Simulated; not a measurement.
**Ca: what the sphere radii change**

Aim: hold Ca and all else fixed and vary the sphere radii, to see how far energy and properties move.

The COD cell was measured well above room temperature, so it is larger than a cold one.

Program: an electronic-structure code. Level of theory: DFT, PBE, all-electron LAPW, scalar-relativistic. These are calculated values, not measurements.

1 further run of the same task is left out (it didn't finish).

**1. The structure to begin with**

It takes space group P6_3/mmc (No. 194, hexagonal). The conventional cell has a = 3.980 Å, b = 3.980 Å, c = 6.520 Å, α = 90.00°, β = 90.00°, γ = 120.00°. Ca (site symmetry -6m2) has 12 Ca at 3.98 to 3.99 Å as nearest neighbours.

Structure file:

```xyz
2
Lattice="3.9800 0.0000 0.0000 -1.9900 3.4468 0.0000 0.0000 0.0000 6.5200" Properties=species:S:1:pos:R:3 pbc="T T T"
Ca    0.0000    2.2979    1.6300
Ca    1.9900    1.1489    4.8900
```

The geometry is a database entry used as it stands. It may stem from high pressure or temperature, or be incomplete, so it serves as a test cell.

Atoms are numbered in the order of the input: Ca1, Ca2.

**2. With all sphere radii typed as 1.194 Å**

Input file input.yaml:

```yaml
crystal:
  lattice:
    - [3.9799995206, 0.0, 0.0]
    - [-1.9899997603, 3.4467806919, 0.0]
    - [0.0, 0.0, 6.52]
  atoms:
    - { symbol: Ca, position: [0.3333333333, 0.6666666667, 0.25] }
    - { symbol: Ca, position: [0.6666666667, 0.3333333333, 0.75] }
kpoints:
  mp_grid: { grid: [11, 11, 6] }
scf:
  occupations: { method: fermi_dirac, width: 0.08 }
hamiltonian:
  xc: pbe
  pseudopotentials:
    kind: all_electron
    lapw: { basis_error: 0.0005, muffin_tin_radii: { Ca: 1.194 } }
output:
  forces: true
  stress: true
  eigenvalues: true
```

The run is started by

```
dft run input.yaml --threads 1 --pin off --max-ram 2048MiB --backend cpu --events-out ev --progress --plain --runs-dir out
```

Log:

```text
LAPW: plane waves up to 8.621 Å⁻¹, error target 5.0e-4 eV per atom; small_component_spin mean_spin; Ca in spheres of 1.194 Å, 18 of its electrons in bands, Dirac shells []
Engine: dft
Pseudopotentials: kind: all_electron
Pseudopotential: Ca, LAPW, valence charge 18, Koelling and Harmon's equation, gaussian nucleus
Functional definition: PBE
  parameter kappa = 0.804
  parameter beta = 0.06672455060314922
  exchange = pbe_x(kappa = kappa, mu = beta*pi^2/3)
  correlation = pbe_c(beta = beta)
Crystal: 2 atoms, lattice volume = 89.443 Å³
Basis set: ecut = 283.1832131609317 eV, 989 PW (Γ), exchange–correlation at level 2
Bands: 22, of which v1, the nominal top of the filled ones, is band 18 counted from 1 (17 counted from 0)
Symmetry: 24 space group operations
Space group: P63/mmc (ITA 194), of the structure as read, at distance tolerance 4.5e-5 Å
k-points: 64 of 726
Non-local potential: Ca, projectors of the file, none
Initial density: superposition of atomic densities (chi_scale 0.1, normalization cell)
Initial wavefunctions: plane waves of lowest kinetic energy (no species holds an atomic orbital)
Functional: x = pbe(κ = 0.804, μ = 0.2195149727645171), c = pbe(β = 0.06672455060314922)
iter 1 solved again at ethr=4.92e-5 eV; its pass at ethr=1.00e-1 eV (dr2=1.77e-2 eV) is discarded
SCF iter   1: F=—  HF=-37028.935013 eV  |F-HF|=—  |Δ(HF+E_count)|=         —  Δρ=4.72e-3  dr2=1.76e-2  ethr=4.92e-5  ⟨swp⟩=3.0  Hψ=9095  notcnv=0
preconditioner: auto → Kerker (q_TF=auto, 2.344 Å⁻¹)  [metal: Δε(μ)=0.029 eV  Ē_g=2.445 eV  σ=0.080 eV  W_gap=0.09  n_scr=22 (ndim 8)  ℏωp=7.9 eV  f_vac=0.000  D(μ)=2.31/eV (n_scr^D=22)]
SCF iter   2: F=—  HF=-37028.938741 eV  |F-HF|=—  |Δ(HF+E_count)|=   3.73e-3  Δρ=3.07e-3  dr2=9.58e-3  ethr=4.88e-5  ⟨swp⟩=2.8  Hψ=4953  notcnv=0
SCF iter   3: F=—  HF=-37028.945243 eV  |F-HF|=—  |Δ(HF+E_count)|=   6.50e-3  Δρ=1.51e-3  dr2=3.15e-3  ethr=2.66e-5  ⟨swp⟩=3.0  Hψ=4860  notcnv=0
iter 4 solved again at ethr=5.19e-7 eV; its pass at ethr=8.74e-6 eV (dr2=1.87e-4 eV) is discarded
SCF iter   4: F=—  HF=-37028.946558 eV  |F-HF|=—  |Δ(HF+E_count)|=   1.32e-3  Δρ=3.15e-4  dr2=1.86e-4  ethr=5.19e-7  ⟨swp⟩=2.0  Hψ=7816  notcnv=0
SCF iter   5: F=—  HF=-37028.946515 eV  |F-HF|=—  |Δ(HF+E_count)|=   4.30e-5  Δρ=9.28e-5  dr2=9.91e-6  ethr=5.18e-7  ⟨swp⟩=2.9  Hψ=4794  notcnv=0
SCF iter   6: F=—  HF=-37028.946523 eV  |F-HF|=—  |Δ(HF+E_count)|=   7.30e-6  Δρ=1.90e-5  dr2=4.84e-7  ethr=2.75e-8  ⟨swp⟩=3.0  Hψ=4848  notcnv=0
SCF iter   7: F=-37028.946523 eV  HF=-37028.946523 eV  |F-HF|=2.14e-9  |Δ(HF+E_count)|=   2.30e-8  Δρ=4.41e-6  dr2=2.17e-8  ethr=1.34e-9  ⟨swp⟩=3.0  Hψ=4848  notcnv=0
SCF 1 converged in 7 iterations: F = -37028.946523 eV  dr2 = 2.17e-8
the search or the solves at the SCF's close seem to have found levels that the self-consistency loop had missed (the run counts 1). By its estimate they hold under 1e-12 electrons; where the run keeps them, the occupations were computed again with them
SCF converged after 7 iterations
Free energy (F): -37028.946523 eV
Harris-Foulkes:  -37028.946523 eV  (|F-HF|=2.14e-9)
Internal energy: -37028.894385 eV  (E = F + TS)
E sigma→0 (E₀):  -37028.920454 eV
Entropy (-TS):   -0.052138 eV (-26.069 meV/atom)
Fermi energy:    4.861765 eV
--- Per-component energies (eV) ---
  E_band       = -5869.080517
  E_kinetic    = 37316.193619
  E_xc         = -1965.640432
  E_electrostatic = -72379.447572  (all electrons and nuclei)
  E_smearing   = -0.052138  (= −TS)
  E_closure    = 0.000000  (closes the sum)
  E_atoms      = -37025.121175  (free atoms, spherical and without spin; not in F)
  Σ components = -37028.946523   (vs F -37028.946523, Δ=0.00e0)
  Basis errors (estimates in eV, not in F): energy 2.8e-4 per atom: plane waves 2.8e-4 (1.7e-4 summed), levels above the bands 4.2e-13, relativity 3.0e-8, radial functions 2.1e-6, core shells 2.7e-14; eigenvalues (radial functions only) 1.4e-5; not estimated: angular momenta, meshes, grids; target (lapw.basis_error) 5.0e-4; muffin-tin radii Ca 1.194 Å
--- Forces (eV/Å), atoms counted from 1 ---
  atom   1  Ca     0.00000000    -0.00000000    -0.00000000
  atom   2  Ca    -0.00000000     0.00000000     0.00000000
  max |Σ_I F_I| component: 1.73e-18 eV/Å
--- Stress (GPa, compression-positive) ---
       -0.852059      -0.000000       0.000000
       -0.000000      -0.852059       0.000000
        0.000000       0.000000      -0.799701
  P = ⅓ Tr σ = -0.8346 GPa (-8.346 kbar)
--- Band table (eV; the first three rows and the last of 64) ---
  k-point 0: bands = ["-404.3727", "-404.3727", "-324.7341", "-324.7341", "-324.7341", "-324.7341", "-324.7325", "-324.7325", "-37.3307", "-37.3206", "-18.3563", "-18.2682", "-18.2682", "-18.2529", "-18.2529", "-18.2465", "0.9027", "3.8438", "4.6101", "7.0552", "7.0715", "7.0715"]
  k-point 1: bands = ["-404.3727", "-404.3727", "-324.7341", "-324.7341", "-324.7341", "-324.7341", "-324.7325", "-324.7325", "-37.3300", "-37.3213", "-18.3490", "-18.2672", "-18.2672", "-18.2539", "-18.2539", "-18.2539", "1.0151", "3.3149", "5.0742", "6.9492", "7.0414", "7.0414"]
  k-point 2: bands = ["-404.3727", "-404.3727", "-324.7341", "-324.7341", "-324.7341", "-324.7341", "-324.7325", "-324.7325", "-37.3281", "-37.3231", "-18.3292", "-18.2743", "-18.2644", "-18.2644", "-18.2567", "-18.2567", "1.3456", "2.5542", "5.6831", "6.6524", "7.0177", "7.0177"]
  k-point 63: bands = ["-404.3727", "-404.3727", "-324.7341", "-324.7341", "-324.7341", "-324.7341", "-324.7325", "-324.7325", "-37.3179", "-37.3179", "-18.3421", "-18.3421", "-18.3157", "-18.3157", "-18.2699", "-18.2699", "4.8599", "4.8599", "5.0934", "5.0934", "5.5870", "5.5870"]
```

Run time: 11 s. Hardware: 1 thread of Intel Xeon 6975P-C (Granite Rapids), shared host; peak memory 0.42 GiB.

This run gives: pressure -0.83 GPa; no gap.

**3. With all sphere radii typed as 1.433 Å**

Changes to input.yaml since step 2:

```diff
@@ -16,3 +16,3 @@
     kind: all_electron
-    lapw: { basis_error: 0.0005, muffin_tin_radii: { Ca: 1.194 } }
+    lapw: { basis_error: 0.0005, muffin_tin_radii: { Ca: 1.433 } }
 output:
```

The run is started by

```
dft run input.yaml --threads 1 --pin off --max-ram 2048MiB --backend cpu --events-out ev --progress --plain --runs-dir out
```

Log:

```text
LAPW: plane waves up to 7.193 Å⁻¹, error target 5.0e-4 eV per atom; small_component_spin mean_spin; Ca in spheres of 1.433 Å, 16 of its electrons in bands, Dirac shells []
[... 2 set-up lines as earlier in the session ...]
Pseudopotential: Ca, LAPW, valence charge 16, Koelling and Harmon's equation, gaussian nucleus
[... 5 set-up lines as earlier in the session ...]
Crystal: 2 atoms, lattice volume = 89.443 Å³
Basis set: ecut = 197.1446374284328 eV, 573 PW (Γ), exchange–correlation at level 2
Bands: 20, of which v1, the nominal top of the filled ones, is band 16 counted from 1 (15 counted from 0)
[... 2 set-up lines as earlier in the session ...]
k-points: 64 of 726
[... 4 set-up lines as earlier in the session ...]
iter 1 solved again at ethr=4.20e-5 eV; its pass at ethr=1.00e-1 eV (dr2=1.34e-2 eV) is discarded
SCF iter   1: F=—  HF=-37028.935093 eV  |F-HF|=—  |Δ(HF+E_count)|=         —  Δρ=3.31e-3  dr2=1.32e-2  ethr=4.20e-5  ⟨swp⟩=3.4  Hψ=8588  notcnv=0
preconditioner: auto → Kerker (q_TF=auto, 2.299 Å⁻¹)  [metal: Δε(μ)=0.029 eV  Ē_g=2.445 eV  σ=0.080 eV  W_gap=0.09  n_scr=22 (ndim 8)  ℏωp=7.9 eV  f_vac=0.000  D(μ)=2.31/eV (n_scr^D=22)]
SCF iter   2: F=—  HF=-37028.939733 eV  |F-HF|=—  |Δ(HF+E_count)|=   4.64e-3  Δρ=2.57e-3  dr2=1.03e-2  ethr=4.12e-5  ⟨swp⟩=3.0  Hψ=4560  notcnv=0
SCF iter   3: F=—  HF=-37028.945490 eV  |F-HF|=—  |Δ(HF+E_count)|=   5.76e-3  Δρ=1.61e-3  dr2=4.69e-3  ethr=3.22e-5  ⟨swp⟩=2.5  Hψ=4225  notcnv=0
iter 4 solved again at ethr=6.15e-7 eV; its pass at ethr=1.46e-5 eV (dr2=1.97e-4 eV) is discarded
SCF iter   4: F=—  HF=-37028.946508 eV  |F-HF|=—  |Δ(HF+E_count)|=   1.02e-3  Δρ=3.18e-4  dr2=1.96e-4  ethr=6.15e-7  ⟨swp⟩=2.3  Hψ=6871  notcnv=0
SCF iter   5: F=—  HF=-37028.946479 eV  |F-HF|=—  |Δ(HF+E_count)|=   2.89e-5  Δρ=9.23e-5  dr2=7.12e-6  ethr=6.13e-7  ⟨swp⟩=2.8  Hψ=4339  notcnv=0
SCF iter   6: F=—  HF=-37028.946494 eV  |F-HF|=—  |Δ(HF+E_count)|=   1.46e-5  Δρ=2.25e-5  dr2=6.73e-7  ethr=2.22e-8  ⟨swp⟩=3.0  Hψ=4399  notcnv=0
SCF iter   7: F=-37028.946494 eV  HF=-37028.946494 eV  |F-HF|=2.87e-8  |Δ(HF+E_count)|=   4.37e-8  Δρ=4.66e-6  dr2=3.15e-8  ethr=2.10e-9  ⟨swp⟩=2.9  Hψ=4349  notcnv=0
SCF 1 converged in 7 iterations: F = -37028.946494 eV  dr2 = 3.15e-8
SCF converged after 7 iterations
Free energy (F): -37028.946494 eV
Harris-Foulkes:  -37028.946494 eV  (|F-HF|=2.87e-8)
Internal energy: -37028.894359 eV  (E = F + TS)
E sigma→0 (E₀):  -37028.920426 eV
Entropy (-TS):   -0.052135 eV (-26.068 meV/atom)
Fermi energy:    4.861644 eV
--- Per-component energies (eV) ---
  E_band       = -4251.585926
  E_kinetic    = 37316.191436
  E_xc         = -1965.640130
  E_electrostatic = -72379.445664  (all electrons and nuclei)
  E_smearing   = -0.052135  (= −TS)
  E_closure    = 0.000000  (closes the sum)
  E_atoms      = -37025.121175  (free atoms, spherical and without spin; not in F)
  Σ components = -37028.946494   (vs F -37028.946494, Δ=0.00e0)
  Basis errors (estimates in eV, not in F): energy 2.6e-4 per atom: plane waves 2.5e-4 (1.5e-4 summed), levels above the bands 4.2e-13, relativity 7.5e-9, radial functions 3.0e-6, core shells 7.3e-8; eigenvalues (radial functions only) 3.0e-6; not estimated: angular momenta, meshes, grids; target (lapw.basis_error) 5.0e-4; muffin-tin radii Ca 1.433 Å
--- Forces (eV/Å), atoms counted from 1 ---
  atom   1  Ca     0.00000000    -0.00000000    -0.00000000
  atom   2  Ca    -0.00000000     0.00000000     0.00000000
  max |Σ_I F_I| component: 5.78e-19 eV/Å
--- Stress (GPa, compression-positive) ---
       -0.849606      -0.000000       0.000000
       -0.000000      -0.849606       0.000000
        0.000000       0.000000      -0.797443
  P = ⅓ Tr σ = -0.8322 GPa (-8.322 kbar)
--- Band table (eV; the first three rows and the last of 64) ---
  k-point 0: bands = ["-324.7340", "-324.7340", "-324.7340", "-324.7340", "-324.7323", "-324.7323", "-37.3305", "-37.3204", "-18.3561", "-18.2680", "-18.2680", "-18.2527", "-18.2527", "-18.2463", "0.9025", "3.8436", "4.6099", "7.0553", "7.0715", "7.0715"]
  k-point 1: bands = ["-324.7340", "-324.7340", "-324.7340", "-324.7340", "-324.7323", "-324.7323", "-37.3298", "-37.3211", "-18.3489", "-18.2670", "-18.2670", "-18.2537", "-18.2537", "-18.2537", "1.0149", "3.3147", "5.0740", "6.9493", "7.0415", "7.0415"]
  k-point 2: bands = ["-324.7340", "-324.7340", "-324.7340", "-324.7340", "-324.7323", "-324.7323", "-37.3280", "-37.3229", "-18.3290", "-18.2741", "-18.2642", "-18.2642", "-18.2565", "-18.2565", "1.3454", "2.5541", "5.6830", "6.6525", "7.0178", "7.0178"]
  k-point 63: bands = ["-324.7340", "-324.7340", "-324.7340", "-324.7340", "-324.7323", "-324.7323", "-37.3178", "-37.3178", "-18.3419", "-18.3419", "-18.3155", "-18.3155", "-18.2697", "-18.2697", "4.8598", "4.8598", "5.0933", "5.0933", "5.5869", "5.5869"]
```

It took 6.5 s on 1 thread of Intel Xeon 6975P-C (Granite Rapids), shared host; peak memory 0.35 GiB.

This run gives: pressure -0.83 GPa; no gap.

**4. With all sphere radii typed as 1.672 Å**

Changes to input.yaml since step 3:

```diff
@@ -16,3 +16,3 @@
     kind: all_electron
-    lapw: { basis_error: 0.0005, muffin_tin_radii: { Ca: 1.433 } }
+    lapw: { basis_error: 0.0005, muffin_tin_radii: { Ca: 1.672 } }
 output:
```

The run is started by

```
dft run input.yaml --threads 1 --pin off --max-ram 2048MiB --backend cpu --events-out ev --progress --plain --runs-dir out
```

Log:

```text
LAPW: plane waves up to 5.961 Å⁻¹, error target 5.0e-4 eV per atom; small_component_spin mean_spin; Ca in spheres of 1.672 Å, 10 of its electrons in bands, Dirac shells []
[... 2 set-up lines as earlier in the session ...]
Pseudopotential: Ca, LAPW, valence charge 10, Koelling and Harmon's equation, gaussian nucleus
[... 5 set-up lines as earlier in the session ...]
Crystal: 2 atoms, lattice volume = 89.443 Å³
Basis set: ecut = 135.37661873583102 eV, 313 PW (Γ), exchange–correlation at level 2
Bands: 14, of which v1, the nominal top of the filled ones, is band 10 counted from 1 (9 counted from 0)
[... 2 set-up lines as earlier in the session ...]
k-points: 64 of 726
[... 4 set-up lines as earlier in the session ...]
iter 1 solved again at ethr=7.68e-5 eV; its pass at ethr=1.00e-1 eV (dr2=1.54e-2 eV) is discarded
SCF iter   1: F=—  HF=-37028.935371 eV  |F-HF|=—  |Δ(HF+E_count)|=         —  Δρ=3.01e-3  dr2=1.51e-2  ethr=7.68e-5  ⟨swp⟩=3.5  Hψ=6831  notcnv=0
preconditioner: auto → Kerker (q_TF=auto, 2.126 Å⁻¹)  [metal: Δε(μ)=0.029 eV  Ē_g=2.445 eV  σ=0.080 eV  W_gap=0.09  n_scr=22 (ndim 8)  ℏωp=7.9 eV  f_vac=0.000  D(μ)=2.31/eV (n_scr^D=22)]
SCF iter   2: F=—  HF=-37028.939975 eV  |F-HF|=—  |Δ(HF+E_count)|=   4.60e-3  Δρ=2.54e-3  dr2=1.16e-2  ethr=7.56e-5  ⟨swp⟩=2.8  Hψ=3263  notcnv=0
SCF iter   3: F=—  HF=-37028.945640 eV  |F-HF|=—  |Δ(HF+E_count)|=   5.67e-3  Δρ=1.53e-3  dr2=4.59e-3  ethr=5.81e-5  ⟨swp⟩=2.0  Hψ=3061  notcnv=0
iter 4 solved again at ethr=9.75e-7 eV; its pass at ethr=2.30e-5 eV (dr2=1.95e-4 eV) is discarded
SCF iter   4: F=—  HF=-37028.946578 eV  |F-HF|=—  |Δ(HF+E_count)|=   9.38e-4  Δρ=3.14e-4  dr2=1.94e-4  ethr=9.75e-7  ⟨swp⟩=2.1  Hψ=4916  notcnv=0
SCF iter   5: F=—  HF=-37028.946597 eV  |F-HF|=—  |Δ(HF+E_count)|=   1.91e-5  Δρ=7.49e-5  dr2=6.25e-6  ethr=9.72e-7  ⟨swp⟩=2.1  Hψ=3036  notcnv=0
SCF iter   6: F=—  HF=-37028.946598 eV  |F-HF|=—  |Δ(HF+E_count)|=   1.39e-6  Δρ=2.17e-5  dr2=5.92e-7  ethr=3.13e-8  ⟨swp⟩=2.5  Hψ=3084  notcnv=0
SCF iter   7: F=-37028.946598 eV  HF=-37028.946598 eV  |F-HF|=3.73e-9  |Δ(HF+E_count)|=   1.41e-8  Δρ=3.38e-6  dr2=1.69e-8  ethr=2.96e-9  ⟨swp⟩=2.3  Hψ=3060  notcnv=0
SCF 1 converged in 7 iterations: F = -37028.946598 eV  dr2 = 1.69e-8
SCF converged after 7 iterations
Free energy (F): -37028.946598 eV
Harris-Foulkes:  -37028.946598 eV  (|F-HF|=3.73e-9)
Internal energy: -37028.894460 eV  (E = F + TS)
E sigma→0 (E₀):  -37028.920529 eV
Entropy (-TS):   -0.052138 eV (-26.069 meV/atom)
Fermi energy:    4.861649 eV
--- Per-component energies (eV) ---
  E_band       = -354.789455
  E_kinetic    = 37316.215903
  E_xc         = -1965.641700
  E_electrostatic = -72379.468663  (all electrons and nuclei)
  E_smearing   = -0.052138  (= −TS)
  E_closure    = 0.000000  (closes the sum)
  E_atoms      = -37025.121175  (free atoms, spherical and without spin; not in F)
  Σ components = -37028.946598   (vs F -37028.946598, Δ=0.00e0)
  Basis errors (estimates in eV, not in F): energy 2.0e-4 per atom: plane waves 2.0e-4 (1.1e-4 summed), levels above the bands 4.2e-13, relativity 3.6e-9, radial functions 4.7e-6, core shells 1.5e-8; eigenvalues (radial functions only) 4.8e-7; not estimated: angular momenta, meshes, grids; target (lapw.basis_error) 5.0e-4; muffin-tin radii Ca 1.672 Å
--- Forces (eV/Å), atoms counted from 1 ---
  atom   1  Ca     0.00000000    -0.00000000    -0.00000000
  atom   2  Ca    -0.00000000     0.00000000     0.00000000
  max |Σ_I F_I| component: 1.73e-18 eV/Å
--- Stress (GPa, compression-positive) ---
       -0.850040      -0.000000       0.000000
       -0.000000      -0.850040       0.000000
        0.000000       0.000000      -0.797919
  P = ⅓ Tr σ = -0.8327 GPa (-8.327 kbar)
--- Band table (eV; the first three rows and the last of 64) ---
  k-point 0: bands = ["-37.3308", "-37.3207", "-18.3564", "-18.2683", "-18.2683", "-18.2530", "-18.2530", "-18.2466", "0.9025", "3.8436", "4.6100", "7.0552", "7.0713", "7.0713"]
  k-point 1: bands = ["-37.3301", "-37.3214", "-18.3491", "-18.2673", "-18.2673", "-18.2540", "-18.2540", "-18.2540", "1.0150", "3.3147", "5.0741", "6.9491", "7.0413", "7.0413"]
  k-point 2: bands = ["-37.3283", "-37.3232", "-18.3293", "-18.2743", "-18.2645", "-18.2645", "-18.2568", "-18.2568", "1.3454", "2.5541", "5.6830", "6.6523", "7.0176", "7.0176"]
  k-point 63: bands = ["-37.3181", "-37.3181", "-18.3422", "-18.3422", "-18.3158", "-18.3158", "-18.2700", "-18.2700", "4.8598", "4.8598", "5.0933", "5.0933", "5.5869", "5.5869"]
```

It took 3.9 s on 1 thread of Intel Xeon 6975P-C (Granite Rapids), shared host; peak memory 0.3 GiB.

Read from it: pressure -0.83 GPa; no gap.

**5. All runs together**

| sphere radius (Å) | energy from the first row (meV/atom) | pressure (GPa) | SCF cycles, all passes | time |
| --- | --- | --- | --- | --- |
| all sphere radii typed as 1.194 Å | 0.00 | -0.83 | 7 | 11 s |
| all sphere radii typed as 1.433 Å | 0.01 | -0.83 | 7 | 6.5 s |
| all sphere radii typed as 1.672 Å | -0.04 | -0.83 | 7 | 3.9 s |

Energies are those extrapolated to zero smearing.

**6. Outcome**

| quantity | value |
| --- | --- |
| largest change of energy from «all sphere radii typed as 1.194 Å» (zero smearing) | 0.0 meV/atom (all sphere radii typed as 1.672 Å) |
| pressure, in all runs (LAPW) | -0.83 GPa |

Across the runs the energy spans 0.1 meV/atom. A complete basis would give the same answer for any radius, so the spread shows part of the basis error. The pressure spans under 0.01 GPa (LAPW).
